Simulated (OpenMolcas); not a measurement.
# Os⁵⁺ among point charges: CASSCF and CASPT2 levels and susceptibility, part 2 of 2

How does a field of 5 point charges split the states of Os⁵⁺, and what χT follows?

OpenMolcas 26.06; ANO-RCC-VDZP, DKH2, active space 3 electrons in 5 orbitals (5d), orbitals: per spin and parity. Surroundings: 5 point charges of -1 e arranged as a square pyramid (C4v), 2.17 Å from the ion, with the axial distance 2.192 Å. The steps go on from the part before.

### Step 8. Results

The summary covers parts 1 to 2.

```
                                            quantity                                                                           value
                                              method  SS-CASPT2, IPEA 0.25, imaginary shift 0.1 (closed shells correlated: 4f 5s 5p)
                              spin-free ground state                                             quartet, 1-fold in its orbital part
first state of the same spin within the active space                                                            quartet at 1270 cm⁻¹
                                        lowest level                                                    2-fold, g = 0.46, 0.46, 1.35
                                          next level                                                                     1404.5 cm⁻¹
                                         χT at 300 K                                                                  0.10 cm³ K/mol
                           effective moment at 300 K                                                                         0.88 μB
```

Cost by method:

```
                                                 method  time of its own steps  time with the reference
                                              A. CASSCF                   16 s                     16 s
B. SS-CASPT2, IPEA 0.25, imaginary shift 0.1, +4f 5s 5p                   23 s                     39 s
```

Times are of one thread on a shared host.

In words: The spin-free ground state (quartet) comes to 100 % from free-ion F terms and keeps the highest spin of the shell. χT at 300 K is 0.10, against 1.88 cm³ K/mol for the spin alone, so spin-orbit coupling lowers it. The field of point charges can differ much from that of real complexes. Point charges carry no covalency, so the field is a model and not that of real ligands.

Cost: of two timed runs behind this, the shorter needed 16 s of wall time and the longer 23 s, on one thread of Intel Xeon Platinum 8259CL (Skylake/Cascade Lake). Launch command: `OMP_NUM_THREADS=1 MOLCAS_MEM=1689 MOLCAS_PROJECT=a pymolcas a.inp > a.log`. The machines were shared with other jobs, which can slow a run.
